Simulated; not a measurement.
# ScCu: response to a shear that moves c along a, part 2 of 2

How does ScCu answer a shear that moves c along a between +0 and +6 %? At each strain the cell is held and the atoms relax, within the symmetry that is left.

DFT r2SCAN, scalar-relativistic, plane waves, PAW.

**5. At +3.0 %**

input.yaml

```yaml
crystal:
  lattice:
    - [3.2370178437, 0.0, 0.0]
    - [0.0, 3.2370178437, 0.0]
    - [0.0971105353, 0.0, 3.2370178437]
  atoms:
    - { symbol: Sc, position: [0.5, 0.5, 0.5] }
    - { symbol: Cu, position: [0.0, 0.0, 0.0] }
basis:
  ecutwfc: 500
kpoints:
  mp_grid: { grid: [16, 16, 16] }
hamiltonian:
  xc: r2scan
scf:
  occupations: { method: gaussian, width: 0.1 }
output:
  forces: true
  stress: true
  eigenvalues: true
```

The run is started by

```sh
> dft run input.yaml --threads 1 --pin off --max-ram 2560MiB --backend cpu --events-out ev --progress --plain --runs-dir out
```

Output:

```text
Warning: RAYON_NUM_THREADS=1 ignored (pool sized by the plan → 1); use --threads N
Engine: dft, aarch64-unknown-linux-gnu
Pseudopotentials: kind: paw
Pseudopotential: Sc, paw, valence charge 11, recommended cutoff 500 eV (meta_gga), Sc.paw
Pseudopotential: Cu, paw, valence charge 19, recommended cutoff 500 eV (meta_gga), Cu.paw
Functional definition: r2SCAN
  parameter k0 = 0.174
  parameter k1 = 0.065
  parameter a1 = 4.9479
  exchange = r2scan_x(k0 = k0, k1 = k1, a1 = a1)
  correlation = r2scan_c
Crystal: 2 atoms, lattice volume = 33.918 Å³
Basis set: ecut = 500 eV, 867 PW (Γ), exchange–correlation on 96×96×96 points (64 copies of the dense FFT grid, shifted against one another)
Bands: 19, of which v1, the nominal top of the filled ones, is band 15 counted from 1 (14 counted from 0)
Symmetry: 4 space group operations
Space group: P2/m (ITA 10), of the structure as read, at distance tolerance 3.2e-5 Å
k-points: 1170 of 4096
Non-local potential: Sc, projectors of the file, l = 0: 3, l = 1: 2, l = 2: 3, l = 3: 1
Non-local potential: Cu, projectors of the file, l = 0: 3, l = 1: 2, l = 2: 3, l = 3: 1
PAW form: soft (Blöchl's): semilocal exchange-correlation on the pseudo side does not see the compensation charge
PAW frozen core: Sc, regenerated for the run's functional (the file was generated under x = pbe(κ = 0.804, μ = 0.2195149727645171), c = pbe(β = 0.06672455060314922))
PAW frozen core: Cu, regenerated for the run's functional (the file was generated under x = pbe(κ = 0.804, μ = 0.2195149727645171), c = pbe(β = 0.06672455060314922))
PAW one-centre angular grid: Sc, 590 points (default); XC on 160 Gauss nodes
PAW one-centre angular grid: Cu, 590 points (default); XC on 160 Gauss nodes
Initial density: superposition of atomic densities (neutral atoms: chi_scale 0, normalization atom), corrected by the library's trained network
Initial wavefunctions: pseudopotential atomic-orbital guess
Functional: x = r2scan, c = r2scan; τ floored in thin density (d = 2e-4 eV/Å³)
SCF iter   1: F=—  HF=-8772.413446 eV  |F-HF|=—  |Δ(HF+E_count)|=         —  Δρ=3.54e-2  dr2=3.82e-1  dr2_τ=5.60e-3  ethr=1.77e-3  ⟨swp⟩=3.1  Hψ=83942  notcnv=0
preconditioner: auto → none  [metal: Δε(μ)=0.003 eV  Ē_g=5.653 eV  σ=0.100 eV  W_gap=0.02  n_scr=6 (ndim 8)  ℏωp=23.9 eV  f_vac=0.000  D(μ)=1.16/eV (n_scr^D=6)  sad-step TF]
SCF iter   2: F=—  HF=-8772.428689 eV  |F-HF|=—  |Δ(HF+E_count)|=   1.52e-2  Δρ=2.89e-2  dr2=1.45e-1  dr2_τ=2.82e-3  ethr=1.27e-3  ⟨swp⟩=2.0  Hψ=43430  notcnv=0  defer=105
SCF iter   3: F=—  HF=-8772.385793 eV  |F-HF|=—  |Δ(HF+E_count)|=   4.29e-2  Δρ=3.27e-3  dr2=3.61e-3  dr2_τ=4.12e-4  ethr=4.84e-4  ⟨swp⟩=2.0  Hψ=34386  notcnv=0  defer=105
SCF iter   4: F=—  HF=-8772.385675 eV  |F-HF|=—  |Δ(HF+E_count)|=   1.18e-4  Δρ=1.80e-3  dr2=4.97e-4  dr2_τ=5.56e-5  ethr=1.20e-5  ⟨swp⟩=1.3  Hψ=33886  notcnv=0  defer=101
SCF iter   5: F=—  HF=-8772.385940 eV  |F-HF|=—  |Δ(HF+E_count)|=   2.64e-4  Δρ=1.28e-3  dr2=3.23e-4  dr2_τ=1.18e-5  ethr=1.66e-6  ⟨swp⟩=2.0  Hψ=28816  notcnv=0  defer=101
SCF iter   6: F=—  HF=-8772.386001 eV  |F-HF|=—  |Δ(HF+E_count)|=   6.13e-5  Δρ=8.62e-5  dr2=1.13e-6  dr2_τ=1.75e-7  ethr=1.08e-6  ⟨swp⟩=2.0  Hψ=29907  notcnv=0  defer=101
SCF iter   7: F=—  HF=-8772.385984 eV  |F-HF|=—  |Δ(HF+E_count)|=   1.76e-5  Δρ=2.34e-5  dr2=1.41e-7  dr2_τ=4.44e-9  ethr=3.33e-10  ⟨swp⟩=6.0  Hψ=96705  notcnv=0
SCF iter   8: F=-8772.385984 eV  HF=-8772.385984 eV  |F-HF|=9.08e-10  |Δ(HF+E_count)|=   3.32e-9  Δρ=3.23e-6  dr2=2.17e-9  dr2_τ=1.79e-10  ethr=3.33e-10  ⟨swp⟩=3.6  Hψ=59799  notcnv=0
SCF 1 converged in 8 iterations: F = -8772.385984 eV  dr2 = 2.17e-9
SCF converged after 8 iterations
Free energy (F): -8772.385984 eV
Harris-Foulkes:  -8772.385984 eV  (|F-HF|=9.08e-10)
Internal energy: -8772.380170 eV  (E = F + TS)
E sigma→0 (E₀):  -8772.383077 eV
Entropy (-TS):   -0.005814 eV (-2.907 meV/atom)
Fermi energy:    12.852241 eV
--- Per-component energies (eV) ---
  E_band       = -608.667109
  E_kinetic    = 560.731418
  E_local      = -5600.738526  (includes V_loc(G=0)·N_el)
  E_nonlocal   = 470.280783
  E_hartree    = 2407.046347
  E_xc         = -184.841498
  E_vxc        = -268.097365  (∫ρ·V_xc dr)
  E_paw        = -2637.245780  (= ΣΔE_a)
  E_vpaw       = -603.716462  (= ΣTr[D̂ρ^β])
  E_aug_tail   = 0.000153  (compensation charges beyond the density's cutoff)
  E_vtau       = 18.783880  (kinetic-family band-sum trace: ∫τ·v_τ [+ j·A + Jᵃ·Aᵃ] dr)
  E_ewald      = -3787.073467
  E_core_change = -0.539600  (= ΣΔE_core)
  E_smearing   = -0.005814  (= −TS)
  E_closure    = 0.000000  (closes the sum)
  Σ components = -8772.385984   (vs F -8772.385984, Δ=0.00e0)
--- Forces (eV/Å), atoms counted from 1 ---
  atom   1  Sc     0.00000000     0.00000000     0.00000000
  atom   2  Cu     0.00000000     0.00000000     0.00000000
  max |Σ_I F_I| component: 0.00e0 eV/Å
--- Stress (GPa, compression-positive) ---
       -0.072435       0.000000      -1.544810
        0.000000       0.036378       0.000000
       -1.544810       0.000000      -0.014607
  P = ⅓ Tr σ = -0.0169 GPa (-0.169 kbar)
--- Band table (eV; the first three rows and the last of 1170) ---
  k-point 0: bands = ["-104.0320", "-59.8467", "-59.8331", "-59.8192", "-38.9688", "-16.4920", "-16.4896", "-16.4857", "5.2822", "8.8263", "8.8306", "9.7143", "9.7563", "9.7989", "13.5780", "13.5810", "16.3103", "16.3151", "16.3217"]
  k-point 1: bands = ["-104.0320", "-59.8468", "-59.8331", "-59.8192", "-38.9679", "-16.4995", "-16.4888", "-16.4871", "5.3497", "8.8419", "8.8481", "9.7143", "9.7513", "9.7978", "13.5710", "13.5737", "16.1911", "16.1975", "16.3154"]
  k-point 2: bands = ["-104.0320", "-59.8469", "-59.8331", "-59.8194", "-38.9654", "-16.5262", "-16.4865", "-16.4854", "5.5503", "8.8858", "8.8988", "9.7117", "9.7374", "9.7971", "13.5286", "13.5506", "15.8954", "15.8989", "16.3055"]
  k-point 1169: bands = ["-104.0317", "-59.8491", "-59.8356", "-59.8217", "-38.9017", "-16.6722", "-16.6695", "-16.6639", "9.2406", "9.2456", "9.2518", "10.1248", "10.1262", "11.2127", "11.2851", "11.3584", "16.2502", "17.1047", "17.1071"]
```

Run time: 71 s. Hardware: 1 thread of Arm Neoverse V2, shared host; peak memory 1 GiB.

**6. Strain +4.0 %**

input.yaml, as its differences from that of step 5:

```diff
@@ -4,3 +4,3 @@
     - [0.0, 3.2370178437, 0.0]
-    - [0.0971105353, 0.0, 3.2370178437]
+    - [0.1294807137, 0.0, 3.2370178437]
   atoms:
```

The run is started by

```sh
> dft run input.yaml --threads 1 --pin off --max-ram 2560MiB --backend cpu --events-out ev --progress --plain --runs-dir out
```

Output:

```text
Warning: RAYON_NUM_THREADS=1 ignored (pool sized by the plan → 1); use --threads N
[... 10 set-up lines as earlier in the session ...]
Crystal: 2 atoms, lattice volume = 33.918 Å³
Basis set: ecut = 500 eV, 863 PW (Γ), exchange–correlation on 96×96×96 points (64 copies of the dense FFT grid, shifted against one another)
Bands: 19, of which v1, the nominal top of the filled ones, is band 15 counted from 1 (14 counted from 0)
[... 2 set-up lines as earlier in the session ...]
k-points: 1170 of 4096
[... 10 set-up lines as earlier in the session ...]
SCF iter   1: F=—  HF=-8772.409678 eV  |F-HF|=—  |Δ(HF+E_count)|=         —  Δρ=3.55e-2  dr2=3.83e-1  dr2_τ=5.61e-3  ethr=1.77e-3  ⟨swp⟩=3.1  Hψ=83928  notcnv=0
preconditioner: auto → none  [metal: Δε(μ)=0.012 eV  Ē_g=5.655 eV  σ=0.100 eV  W_gap=0.07  n_scr=6 (ndim 8)  ℏωp=23.9 eV  f_vac=0.000  D(μ)=1.17/eV (n_scr^D=6)  sad-step TF]
SCF iter   2: F=—  HF=-8772.424908 eV  |F-HF|=—  |Δ(HF+E_count)|=   1.52e-2  Δρ=2.89e-2  dr2=1.45e-1  dr2_τ=2.82e-3  ethr=1.28e-3  ⟨swp⟩=2.0  Hψ=43438  notcnv=0  defer=105
SCF iter   3: F=—  HF=-8772.381937 eV  |F-HF|=—  |Δ(HF+E_count)|=   4.30e-2  Δρ=3.28e-3  dr2=3.64e-3  dr2_τ=4.12e-4  ethr=4.85e-4  ⟨swp⟩=2.0  Hψ=34385  notcnv=0  defer=105
SCF iter   4: F=—  HF=-8772.381816 eV  |F-HF|=—  |Δ(HF+E_count)|=   1.21e-4  Δρ=1.80e-3  dr2=4.99e-4  dr2_τ=5.57e-5  ethr=1.21e-5  ⟨swp⟩=1.2  Hψ=33581  notcnv=0  defer=100
SCF iter   5: F=—  HF=-8772.382082 eV  |F-HF|=—  |Δ(HF+E_count)|=   2.66e-4  Δρ=1.28e-3  dr2=3.23e-4  dr2_τ=1.18e-5  ethr=1.66e-6  ⟨swp⟩=2.0  Hψ=28818  notcnv=0  defer=100
SCF iter   6: F=—  HF=-8772.382143 eV  |F-HF|=—  |Δ(HF+E_count)|=   6.10e-5  Δρ=8.67e-5  dr2=1.15e-6  dr2_τ=1.75e-7  ethr=1.08e-6  ⟨swp⟩=2.0  Hψ=29917  notcnv=0  defer=100
SCF iter   7: F=—  HF=-8772.382126 eV  |F-HF|=—  |Δ(HF+E_count)|=   1.66e-5  Δρ=2.36e-5  dr2=1.43e-7  dr2_τ=4.39e-9  ethr=3.33e-10  ⟨swp⟩=6.0  Hψ=96838  notcnv=0
SCF iter   8: F=-8772.382126 eV  HF=-8772.382126 eV  |F-HF|=9.24e-10  |Δ(HF+E_count)|=   3.75e-9  Δρ=3.24e-6  dr2=2.18e-9  dr2_τ=1.79e-10  ethr=3.33e-10  ⟨swp⟩=3.6  Hψ=59494  notcnv=0
SCF 1 converged in 8 iterations: F = -8772.382126 eV  dr2 = 2.18e-9
SCF converged after 8 iterations
Free energy (F): -8772.382126 eV
Harris-Foulkes:  -8772.382126 eV  (|F-HF|=9.24e-10)
Internal energy: -8772.376267 eV  (E = F + TS)
E sigma→0 (E₀):  -8772.379197 eV
Entropy (-TS):   -0.005859 eV (-2.929 meV/atom)
Fermi energy:    12.853375 eV
--- Per-component energies (eV) ---
  E_band       = -608.695471
  E_kinetic    = 560.744182
  E_local      = -5601.177287  (includes V_loc(G=0)·N_el)
  E_nonlocal   = 470.294963
  E_hartree    = 2407.248137
  E_xc         = -184.842792
  E_vxc        = -268.099420  (∫ρ·V_xc dr)
  E_paw        = -2637.255961  (= ΣΔE_a)
  E_vpaw       = -603.734762  (= ΣTr[D̂ρ^β])
  E_aug_tail   = 0.000153  (compensation charges beyond the density's cutoff)
  E_vtau       = 18.784138  (kinetic-family band-sum trace: ∫τ·v_τ [+ j·A + Jᵃ·Aᵃ] dr)
  E_ewald      = -3786.848062
  E_core_change = -0.539600  (= ΣΔE_core)
  E_smearing   = -0.005859  (= −TS)
  E_closure    = 0.000000  (closes the sum)
  Σ components = -8772.382126   (vs F -8772.382126, Δ=0.00e0)
--- Forces (eV/Å), atoms counted from 1 ---
  atom   1  Sc     0.00000000     0.00000000     0.00000000
  atom   2  Cu     0.00000000     0.00000000     0.00000000
  max |Σ_I F_I| component: 0.00e0 eV/Å
--- Stress (GPa, compression-positive) ---
       -0.087033       0.000000      -2.098645
        0.000000       0.112514       0.000000
       -2.098645       0.000000       0.018768
  P = ⅓ Tr σ = 0.0147 GPa (0.147 kbar)
--- Band table (eV; the first three rows and the last of 1170) ---
  k-point 0: bands = ["-104.0338", "-59.8530", "-59.8350", "-59.8164", "-38.9681", "-16.4923", "-16.4896", "-16.4841", "5.2826", "8.8230", "8.8306", "9.6974", "9.7531", "9.8100", "13.5796", "13.5849", "16.3048", "16.3147", "16.3238"]
  k-point 1: bands = ["-104.0338", "-59.8530", "-59.8350", "-59.8165", "-38.9672", "-16.4994", "-16.4887", "-16.4859", "5.3502", "8.8387", "8.8479", "9.6977", "9.7482", "9.8085", "13.5724", "13.5773", "16.1865", "16.1980", "16.3165"]
  k-point 2: bands = ["-104.0337", "-59.8532", "-59.8350", "-59.8166", "-38.9647", "-16.5257", "-16.4865", "-16.4846", "5.5508", "8.8830", "8.8980", "9.6968", "9.7345", "9.8064", "13.5312", "13.5517", "15.8931", "15.8993", "16.3063"]
  k-point 1169: bands = ["-104.0334", "-59.8553", "-59.8375", "-59.8190", "-38.9011", "-16.6728", "-16.6696", "-16.6615", "9.2372", "9.2436", "9.2522", "10.1219", "10.1244", "11.1895", "11.2858", "11.3837", "16.2377", "17.1020", "17.1063"]
```

It took 70 s on 1 thread of Arm Neoverse V2, shared host; peak memory 1 GiB.

**7. The cell strained by +6.0 %**

input.yaml, as its differences from that of step 6:

```diff
@@ -4,3 +4,3 @@
     - [0.0, 3.2370178437, 0.0]
-    - [0.1294807137, 0.0, 3.2370178437]
+    - [0.1942210706, 0.0, 3.2370178437]
   atoms:
@@ -20 +20,5 @@
   eigenvalues: true
+  write_density: true
+  write_potential: true
+  elf: true
+  volumetric_format: npy
```

The run is started by

```sh
> dft run input.yaml --threads 1 --pin off --max-ram 2560MiB --backend cpu --events-out ev --progress --plain --runs-dir out
```

Output:

```text
Warning: RAYON_NUM_THREADS=1 ignored (pool sized by the plan → 1); use --threads N
[... 10 set-up lines as earlier in the session ...]
Crystal: 2 atoms, lattice volume = 33.918 Å³
Basis set: ecut = 500 eV, 855 PW (Γ), exchange–correlation on 96×96×96 points (64 copies of the dense FFT grid, shifted against one another)
Bands: 19, of which v1, the nominal top of the filled ones, is band 15 counted from 1 (14 counted from 0)
[... 2 set-up lines as earlier in the session ...]
k-points: 1170 of 4096
[... 10 set-up lines as earlier in the session ...]
SCF iter   1: F=—  HF=-8772.398661 eV  |F-HF|=—  |Δ(HF+E_count)|=         —  Δρ=3.56e-2  dr2=3.86e-1  dr2_τ=5.64e-3  ethr=1.77e-3  ⟨swp⟩=3.1  Hψ=83942  notcnv=0
preconditioner: auto → none  [metal: Δε(μ)=0.005 eV  Ē_g=5.661 eV  σ=0.100 eV  W_gap=0.03  n_scr=8 (ndim 8)  ℏωp=23.9 eV  f_vac=0.000  D(μ)=1.19/eV (n_scr^D=6)  sad-step TF]
SCF iter   2: F=—  HF=-8772.413907 eV  |F-HF|=—  |Δ(HF+E_count)|=   1.52e-2  Δρ=2.90e-2  dr2=1.46e-1  dr2_τ=2.84e-3  ethr=1.29e-3  ⟨swp⟩=2.0  Hψ=43450  notcnv=0  defer=105
SCF iter   3: F=—  HF=-8772.370715 eV  |F-HF|=—  |Δ(HF+E_count)|=   4.32e-2  Δρ=3.33e-3  dr2=3.73e-3  dr2_τ=4.12e-4  ethr=4.86e-4  ⟨swp⟩=2.0  Hψ=34372  notcnv=0  defer=105
SCF iter   4: F=—  HF=-8772.370584 eV  |F-HF|=—  |Δ(HF+E_count)|=   1.31e-4  Δρ=1.80e-3  dr2=4.99e-4  dr2_τ=5.58e-5  ethr=1.24e-5  ⟨swp⟩=1.2  Hψ=32980  notcnv=0  defer=94
SCF iter   5: F=—  HF=-8772.370851 eV  |F-HF|=—  |Δ(HF+E_count)|=   2.67e-4  Δρ=1.28e-3  dr2=3.23e-4  dr2_τ=1.17e-5  ethr=1.66e-6  ⟨swp⟩=2.0  Hψ=28853  notcnv=0  defer=94
SCF iter   6: F=—  HF=-8772.370913 eV  |F-HF|=—  |Δ(HF+E_count)|=   6.23e-5  Δρ=8.65e-5  dr2=1.14e-6  dr2_τ=1.73e-7  ethr=1.08e-6  ⟨swp⟩=2.0  Hψ=29966  notcnv=0  defer=94
SCF iter   7: F=—  HF=-8772.370896 eV  |F-HF|=—  |Δ(HF+E_count)|=   1.78e-5  Δρ=2.39e-5  dr2=1.48e-7  dr2_τ=4.26e-9  ethr=3.33e-10  ⟨swp⟩=9.2  Hψ=176758  notcnv=0
SCF iter   8: F=-8772.370896 eV  HF=-8772.370896 eV  |F-HF|=9.55e-10  |Δ(HF+E_count)|=   4.71e-9  Δρ=3.24e-6  dr2=2.18e-9  dr2_τ=1.75e-10  ethr=3.33e-10  ⟨swp⟩=6.7  Hψ=111821  notcnv=0
SCF 1 converged in 8 iterations: F = -8772.370896 eV  dr2 = 2.18e-9
SCF converged after 8 iterations
Free energy (F): -8772.370896 eV
Harris-Foulkes:  -8772.370896 eV  (|F-HF|=9.55e-10)
Internal energy: -8772.364929 eV  (E = F + TS)
E sigma→0 (E₀):  -8772.367912 eV
Entropy (-TS):   -0.005966 eV (-2.983 meV/atom)
Fermi energy:    12.858706 eV
--- Per-component energies (eV) ---
  E_band       = -608.763315
  E_kinetic    = 560.783433
  E_local      = -5602.455984  (includes V_loc(G=0)·N_el)
  E_nonlocal   = 470.343865
  E_hartree    = 2407.843173
  E_xc         = -184.845937
  E_vxc        = -268.105019  (∫ρ·V_xc dr)
  E_paw        = -2637.290744  (= ΣΔE_a)
  E_vpaw       = -603.797510  (= ΣTr[D̂ρ^β])
  E_aug_tail   = 0.000151  (compensation charges beyond the density's cutoff)
  E_vtau       = 18.785173  (kinetic-family band-sum trace: ∫τ·v_τ [+ j·A + Jᵃ·Aᵃ] dr)
  E_ewald      = -3786.203286
  E_core_change = -0.539600  (= ΣΔE_core)
  E_smearing   = -0.005966  (= −TS)
  E_closure    = 0.000000  (closes the sum)
  Σ components = -8772.370896   (vs F -8772.370896, Δ=0.00e0)
--- Forces (eV/Å), atoms counted from 1 ---
  atom   1  Sc     0.00000000     0.00000000     0.00000000
  atom   2  Cu     0.00000000     0.00000000     0.00000000
  max |Σ_I F_I| component: 0.00e0 eV/Å
--- Stress (GPa, compression-positive) ---
       -0.147363       0.000000      -3.206649
        0.000000       0.361742       0.000000
       -3.206649       0.000000       0.097488
  P = ⅓ Tr σ = 0.1040 GPa (1.040 kbar)
--- Band table (eV; the first three rows and the last of 1170) ---
  k-point 0: bands = ["-104.0383", "-59.8667", "-59.8396", "-59.8120", "-38.9652", "-16.4917", "-16.4885", "-16.4798", "5.2840", "8.8138", "8.8308", "9.6615", "9.7441", "9.8300", "13.5845", "13.5966", "16.2897", "16.3149", "16.3298"]
  k-point 1: bands = ["-104.0382", "-59.8667", "-59.8396", "-59.8121", "-38.9643", "-16.4983", "-16.4877", "-16.4819", "5.3516", "8.8298", "8.8477", "9.6625", "9.7395", "9.8280", "13.5768", "13.5882", "16.1739", "16.1999", "16.3204"]
  k-point 2: bands = ["-104.0382", "-59.8669", "-59.8396", "-59.8122", "-38.9618", "-16.5236", "-16.4855", "-16.4815", "5.5522", "8.8748", "8.8966", "9.6643", "9.7266", "9.8238", "13.5387", "13.5552", "15.8868", "15.9011", "16.3092"]
  k-point 1169: bands = ["-104.0379", "-59.8689", "-59.8421", "-59.8147", "-38.8984", "-16.6724", "-16.6691", "-16.6551", "9.2295", "9.2381", "9.2521", "10.1138", "10.1199", "11.1444", "11.2880", "11.4354", "16.2027", "17.0948", "17.1047"]
```

It took 95 s on 1 thread of Arm Neoverse V2, shared host; peak memory 0.99 GiB.

The maps below are laid out on this run's own conventional cell (a, b, c = 4.443, 4.717, 3.237 Å).

Density in a lattice plane of the grid's cell (edges 4.44 and 3.24 Å, at 0.000 of the third edge), which holds Sc and Cu.

Ten even steps from '0' (0.10 e/Å³) to '9' (70.06 e/Å³):
```
641000000000000000000014
110000000000000000000001
000000000000000000000000
000000000000000000000000
000000000000000000000000
000000000000000000000000
000000000001110000000000
000000000000000000000000
000000000000000000000000
000000000000000000000000
000000000000000000000000
110000000000000000000001
641000000000000000000014
972000000000000000000027
```
Columns run along the first of these edges and rows up along the second, over one cell in 24 and 14 even steps from the bottom left corner. Atoms in the plane (fractional): Sc at (0.50, 0.50), Cu at (0.00, 0.00).

ELF in the same plane.

Values, 8 rows by 12 columns:
```
0.52 0.30 0.20 0.28 0.24 0.07 0.05 0.07 0.24 0.28 0.20 0.30
0.19 0.18 0.24 0.23 0.10 0.37 0.52 0.37 0.10 0.23 0.24 0.18
0.28 0.33 0.34 0.10 0.50 0.75 0.59 0.75 0.50 0.10 0.34 0.33
0.48 0.47 0.31 0.09 0.67 0.56 0.05 0.56 0.67 0.09 0.31 0.47
0.28 0.33 0.34 0.10 0.50 0.75 0.59 0.75 0.50 0.10 0.34 0.33
0.19 0.18 0.24 0.23 0.10 0.37 0.52 0.37 0.10 0.23 0.24 0.18
0.52 0.30 0.20 0.28 0.24 0.07 0.05 0.07 0.24 0.28 0.20 0.30
0.93 0.57 0.20 0.25 0.40 0.22 0.13 0.22 0.40 0.25 0.20 0.57
```
Columns run along the first of these edges and rows up along the second, over one cell in 12 and 8 even steps from the bottom left corner. Atoms in the plane (fractional): Sc at (0.50, 0.50), Cu at (0.00, 0.00).

Both are smooth fields of the valence electrons: close to the nuclei they are not physical.

Outside the cores ELF peaks at 0.49 on the Cu–Cu line, 1.7 Å from Cu.

**8. The series**

Lengths are those of the vectors of the cell that was run; stresses in GPa:

```csv
strain (%),ΔE (meV/atom),a (Å),b (Å),c (Å),σxx,σyy,σzz,σyz,σxz,σxy
+0.0,0.0,3.237,3.237,3.237,-0.06,-0.06,-0.06,0.00,0.00,0.00
+1.0,0.2,3.237,3.237,3.237,-0.06,-0.04,-0.05,0.00,-0.49,0.00
+2.0,1.0,3.237,3.237,3.238,-0.06,-0.01,-0.04,0.00,-1.00,0.00
+3.0,2.3,3.237,3.237,3.238,-0.07,0.04,-0.01,0.00,-1.54,0.00
+4.0,4.3,3.237,3.237,3.240,-0.09,0.11,0.02,0.00,-2.10,0.00
+6.0,9.9,3.237,3.237,3.243,-0.15,0.36,0.10,0.00,-3.21,0.00
```

ΔE is over the unstrained cell. Stress in GPa, positive in compression, on the Cartesian axes of the input. 

**9. Summary of results**

This closing draws on all 2 parts.

```
                                  quantity                   value
                       largest energy cost  9.9 meV/atom at +6.0 %
(1/V) d²E/dε², parabola through all points                  55 GPa
```

A parabola through all points has a curvature of 55 GPa, a rough value of the shear constant of this plane and direction.
